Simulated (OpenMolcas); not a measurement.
# Mn²⁺ among point charges: CASSCF and CASPT2 levels and susceptibility

Aim: the splitting of the states of Mn²⁺ in the field of 4 point charges, its lowest levels with spin-orbit coupling and its magnetic susceptibility.

The numbers are computed with OpenMolcas 26.06 (state-averaged CASSCF and CASPT2, spin-orbit coupling by RASSI with atomic mean-field integrals), except any that are marked as measured or tabulated.

## 1. Starting point

```
Species                           : Mn²⁺ (manganese, Z = 25, 23 electrons)
Basis                             : ANO-RCC-VDZP [5s4p2d1f], 34 functions
Scalar Hamiltonian                : DKH2, point nucleus
Inactive shells                   : 1s 2s 2p 3s 3p
Active space                      : 5 electrons in 5 orbitals (3d)
Some configurations of this space : 3d5
Orbitals                          : optimised for each spin and parity, averaged over all roots
```

The outer shells:

3d5
```
3d [↑ ][↑ ][↑ ][↑ ][↑ ]
```

The ion sits among 4 point charges of -2 e arranged as a tetrahedron (Td), 1.85 Å from the ion.

The work runs as a chain of OpenMolcas steps in one folder; each step below is one input file. Labels, J, g values, rates, χT and fits are worked out afterwards by a script from the matrices that RASSI stores.

## 2. One- and two-electron integrals

a.inp reads:

```
&GATEWAY
Coord
1

Mn 0.0 0.0 0.0
Basis=ANO-RCC-VDZP
Group=NoSym
NoMove
AngMom=0.0 0.0 0.0
AMFI
XField
4 Angstrom 0
1.068098 1.068098 1.068098 -2.000000
1.068098 -1.068098 -1.068098 -2.000000
-1.068098 1.068098 -1.068098 -2.000000
-1.068098 -1.068098 1.068098 -2.000000
&SEWARD
```

What it wrote:

```text
Basis set label: MN.ANO-RCC...5S4P2D1F.

      Electronic valence basis set:
      ------------------
      Associated Effective Charge  25.000000 au
      Associated Actual Charge     25.000000 au
      Nuclear Model: Point charge

      Shell  nPrim  nBasis  Cartesian Spherical Contaminant
         s      21       5        X
         p      15       4        X
         d      10       2                 X
         f       6       1                 X
                  Relativistic Douglas-Kroll-Hess integrals:
                    - DKH order of Hamiltonian: 2
                    - DKH order of Properties : 0
                  Atomic mean-field integrals
```

## 3. CASSCF: sextets, 1 root

a.inp reads:

```
&RASSCF
FileOrb=start.orb
Symmetry=1
Spin=6
nActEl=5 0 0
Inactive=9
Ras2=5
CIRoot=1 1 1
SDav=1
CIMx=300
Iter=120 100
PrWF=0.3
OrbListing=Nothing
MaxOrb=0
>>> COPY $Project.JobIph JOB001
```

start.orb holds the contracted functions of the basis, ordered by shell, or the orbitals of the step before.

What it wrote, shortened:

```text
[...]
      Number of active orbitals                  5
[...]
      Spin quantum number                      2.5
[...]
      Active orbitals                            5
[...]
      Number of CSFs                             1
      Number of root(s) required                 1
[...]
      Convergence after 10 iterations
[...]
      Natural orbitals and occupation numbers for root  1
      sym 1:   1.000000   1.000000   1.000000   1.000000   1.000000
::    RASSCF root number  1 Total energy:  -1161.20700801
```

## 4. CASSCF: quartets, 24 roots

a.inp reads:

```
&RASSCF
FileOrb=start.orb
Symmetry=1
Spin=4
nActEl=5 0 0
Inactive=9
Ras2=5
CIRoot=24 24 1
SDav=24
CIMx=300
Iter=120 100
PrWF=0.3
OrbListing=Nothing
MaxOrb=0
>>> COPY $Project.JobIph JOB002
```

What it wrote, shortened:

```text
[...]
      Number of active orbitals                  5
[...]
      Spin quantum number                      1.5
[...]
      Active orbitals                            5
[...]
      Number of CSFs                            24
      Number of root(s) required                24
[...]
      Convergence after 10 iterations
[...]
      Natural orbitals and occupation numbers for root  1
      sym 1:   0.986859   0.494634   1.512985   0.906115   1.099407
      Natural orbitals and occupation numbers for root  2
      sym 1:   0.987169   0.895922   1.503995   0.504310   1.108604
      Natural orbitals and occupation numbers for root  3
      sym 1:   0.428182   0.987890   1.034395   0.975546   1.573987
::    RASSCF root number  1 Total energy:  -1161.06857743
::    RASSCF root number  2 Total energy:  -1161.06857743
::    RASSCF root number  3 Total energy:  -1161.06857743
[...]
::    RASSCF root number 21 Total energy:  -1160.96976550
::    RASSCF root number 22 Total energy:  -1160.96975468
::    RASSCF root number 23 Total energy:  -1160.96975468
::    RASSCF root number 24 Total energy:  -1160.96975468
```

## 5. CASSCF: doublets, 75 roots

a.inp reads:

```
&RASSCF
FileOrb=start.orb
Symmetry=1
Spin=2
nActEl=5 0 0
Inactive=9
Ras2=5
CIRoot=75 75 1
SDav=75
CIMx=300
Iter=120 100
PrWF=0.3
OrbListing=Nothing
MaxOrb=0
>>> COPY $Project.JobIph JOB003
```

What it wrote, shortened:

```text
[...]
      Number of active orbitals                  5
[...]
      Spin quantum number                      0.5
[...]
      Active orbitals                            5
[...]
      Number of CSFs                            75
      Number of root(s) required                75
[...]
      Convergence after  9 iterations
[...]
      Natural orbitals and occupation numbers for root  1
      sym 1:   0.577473   0.569131   1.448449   0.983672   1.421275
      Natural orbitals and occupation numbers for root  2
      sym 1:   0.605529   0.947895   1.377333   0.602867   1.466376
      Natural orbitals and occupation numbers for root  3
      sym 1:   0.571359   0.582850   1.419532   0.978766   1.447492
::    RASSCF root number  1 Total energy:  -1161.00968125
::    RASSCF root number  2 Total energy:  -1161.00968125
::    RASSCF root number  3 Total energy:  -1161.00968125
[...]
::    RASSCF root number 27 Total energy:  -1160.96140599
::    RASSCF root number 28 Total energy:  -1160.96140599
::    RASSCF root number 29 Total energy:  -1160.95950226
::    RASSCF root number 30 Total energy:  -1160.95950226
```

## 6. RASSI: spin-orbit coupling between the states

a.inp reads:

```
&RASSI
NrOfJobIphs=3 1 24 75
1
1 2 3 4 5 6 7 8 9 10 11 12 13 14 15 16 17 18 19 20 21 22 23 24
1 2 3 4 5 6 7 8 9 10 11 12 13 14 15 16 17 18 19 20 21 22 23 24 25 26 27
28 29 30 31 32 33 34 35 36 37 38 39 40 41 42 43 44 45 46 47 48 49 50 51
52 53 54 55 56 57 58 59 60 61 62 63 64 65 66 67 68 69 70 71 72 73 74 75
IphNames
JOB001
JOB002
JOB003
EJob
SpinOrbit
DIPRint=1.0
SOCoupling=1000.0
Subsets=2
Property=9
'ANGMOM' 1 'ANGMOM' 2 'ANGMOM' 3 'MLTPL  1' 1 'MLTPL  1' 2 'MLTPL  1' 3
'AMFI' 1 'AMFI' 2 'AMFI' 3
SOProperty=3
'ANGMOM' 1 'ANGMOM' 2 'ANGMOM' 3
```

What it wrote, shortened:

```text
SPIN-FREE ENERGIES:
  (Shifted by EMIN (a.u.) =      -1161.2070080053)
 SF State       Relative EMIN(au)   Rel lowest level(eV)    D:o, cm**(-1)      L_eff
     1             0.0000000000        0.0000000000              0.0000         0.0
     2             0.1384305794        3.7668879640          30382.0004         3.7
     3             0.1384305794        3.7668879640          30382.0004         3.7
     4             0.1384305794        3.7668879640          30382.0004         3.7
     5             0.1400956810        3.8121976865          30747.4479         3.9
     6             0.1400956810        3.8121976865          30747.4479         3.9
     7             0.1400956810        3.8121976865          30747.4479         3.9
     8             0.1412073901        3.8424488338          30991.4399         4.0
     9             0.1419994101        3.8640007944          31165.2682         3.9
    10             0.1419994101        3.8640007944          31165.2682         3.9
[...]
Eigenvalues of complex Hamiltonian:
   -----------------------------------
  (Shifted by EMIN (a.u.) =      -1161.2070080053)
 SO State       Relative EMIN(au)   Rel lowest level(eV)    D:o, cm**(-1)     J-value
     1            -0.0000657668        0.0000000000              0.0000         2.0
     2            -0.0000657668        0.0000000000              0.0000         2.0
     3            -0.0000657657        0.0000000307              0.0002         2.1
     4            -0.0000657657        0.0000000307              0.0002         1.9
     5            -0.0000657657        0.0000000307              0.0002         1.7
     6            -0.0000657657        0.0000000307              0.0002         2.1
     7             0.1382838506        3.7646848763          30364.2313         3.1
     8             0.1382838506        3.7646848763          30364.2313         3.1
     9             0.1382968298        3.7650380572          30367.0799         2.7
    10             0.1382968298        3.7650380572          30367.0799         2.7
    11             0.1382968298        3.7650380572          30367.0799         3.6
[...]
```

Time for these steps: 23 s (1 thread, shared host).

States without spin-orbit coupling:

| state | degeneracy | E (cm-1) | free-ion L (%) |
| --- | --- | --- | --- |
| 6A1 | 1 | 0 | S (100) |
| 4T1 | 3 | 30382 | G (89) |
| 4T2 | 3 | 30747 | G (100) |
| 4A1 | 1 | 30991 | G (100) |
| 4E | 2 | 31165 | G (100) |
| 4T1 | 3 | 36497 | P (89) |
| 4T2 | 3 | 38070 | D (99) |
| 4E | 2 | 38735 | D (100) |
| 2T2 | 3 | 43308 | I (89) |
| 2A2 | 1 | 43465 | I (93) |
| 2T1 | 3 | 43706 | I (95) |
| 2T2 | 3 | 43925 | I (97) |
| 2E | 2 | 44069 | I (98) |
| 2A1 | 1 | 44125 | I (100) |
| 2T2 | 3 | 48421 | D (63) |
| 2E | 2 | 49875 | D (89) |
| 2A2 | 1 | 50911 | F (93) |
| 2T1 | 3 | 51037 | F (94) |
| 4T1 | 3 | 51659 | F (100) |
| 2T2 | 3 | 51942 | F (57) |
| 4A2 | 1 | 52069 | F (100) |
| 4T2 | 3 | 52071 | F (98) |
| 2T1 | 3 | 53903 | H (91) |
| 2E | 2 | 54321 | H (74) |

With spin-orbit coupling:

```
E (cm-1)  Degeneracy  Label  2S+1               g
     0.0           6            6                
   30364           2     Γ6     4  2.95 2.95 2.95
   30367           4     Γ8     4                
   30387           2     Γ7     4  2.43 2.43 2.43
   30392           4     Γ8     4                
   30727           2     Γ6     4  3.46 3.46 3.46
   30729           4     Γ8     4                
   30761           4     Γ8     4                
   30772           2     Γ7     4  1.67 1.67 1.67
   30991           4     Γ8     4                
   31163           2     Γ7     4  1.89 1.89 1.89
   31165           4     Γ8     4                
   31167           2     Γ6     4  2.13 2.13 2.13
   36374           4     Γ8     4                
   36393           2     Γ7     4  2.58 2.58 2.58
   36415           4     Γ8     4                
   36468           2     Γ6     4  2.67 2.67 2.67
   37988           2     Γ7     4  4.06 4.06 4.06
   38081           4     Γ8     4                
   38150           2     Γ6     4  1.24 1.24 1.24
   38231           4     Γ8     4                
   38746           2     Γ6     4  2.06 2.06 2.06
   38778           4     Γ8     4                
   38809           2     Γ7     4  2.10 2.10 2.10
```

The table of states holds 24 of 43 computed; the rest, higher up, is left out. Principal g values are given for doublets only; a zero marks a field direction without first-order Zeeman splitting.

Powder χT (cm³ K/mol): 4.39 at 2 K, 4.39 at 5 K, 4.39 at 10 K, 4.39 at 20 K, 4.39 at 50 K, 4.39 at 100 K, 4.39 at 150 K, 4.39 at 200 K, 4.39 at 250 K, 4.39 at 300 K.

A ligand-field fit to the states below 45000 cm-1 gives 10Dq = -2151 cm-1, B = 1070 cm-1 and C = 4036 cm-1 (C/B = 3.77), with a deviation of 125 cm-1.

(Part 1 of 2 ends here.)

Of two timed runs behind this, the shorter needed 6.5 s of wall time and the longer 23 s, on one thread (processor not recorded).
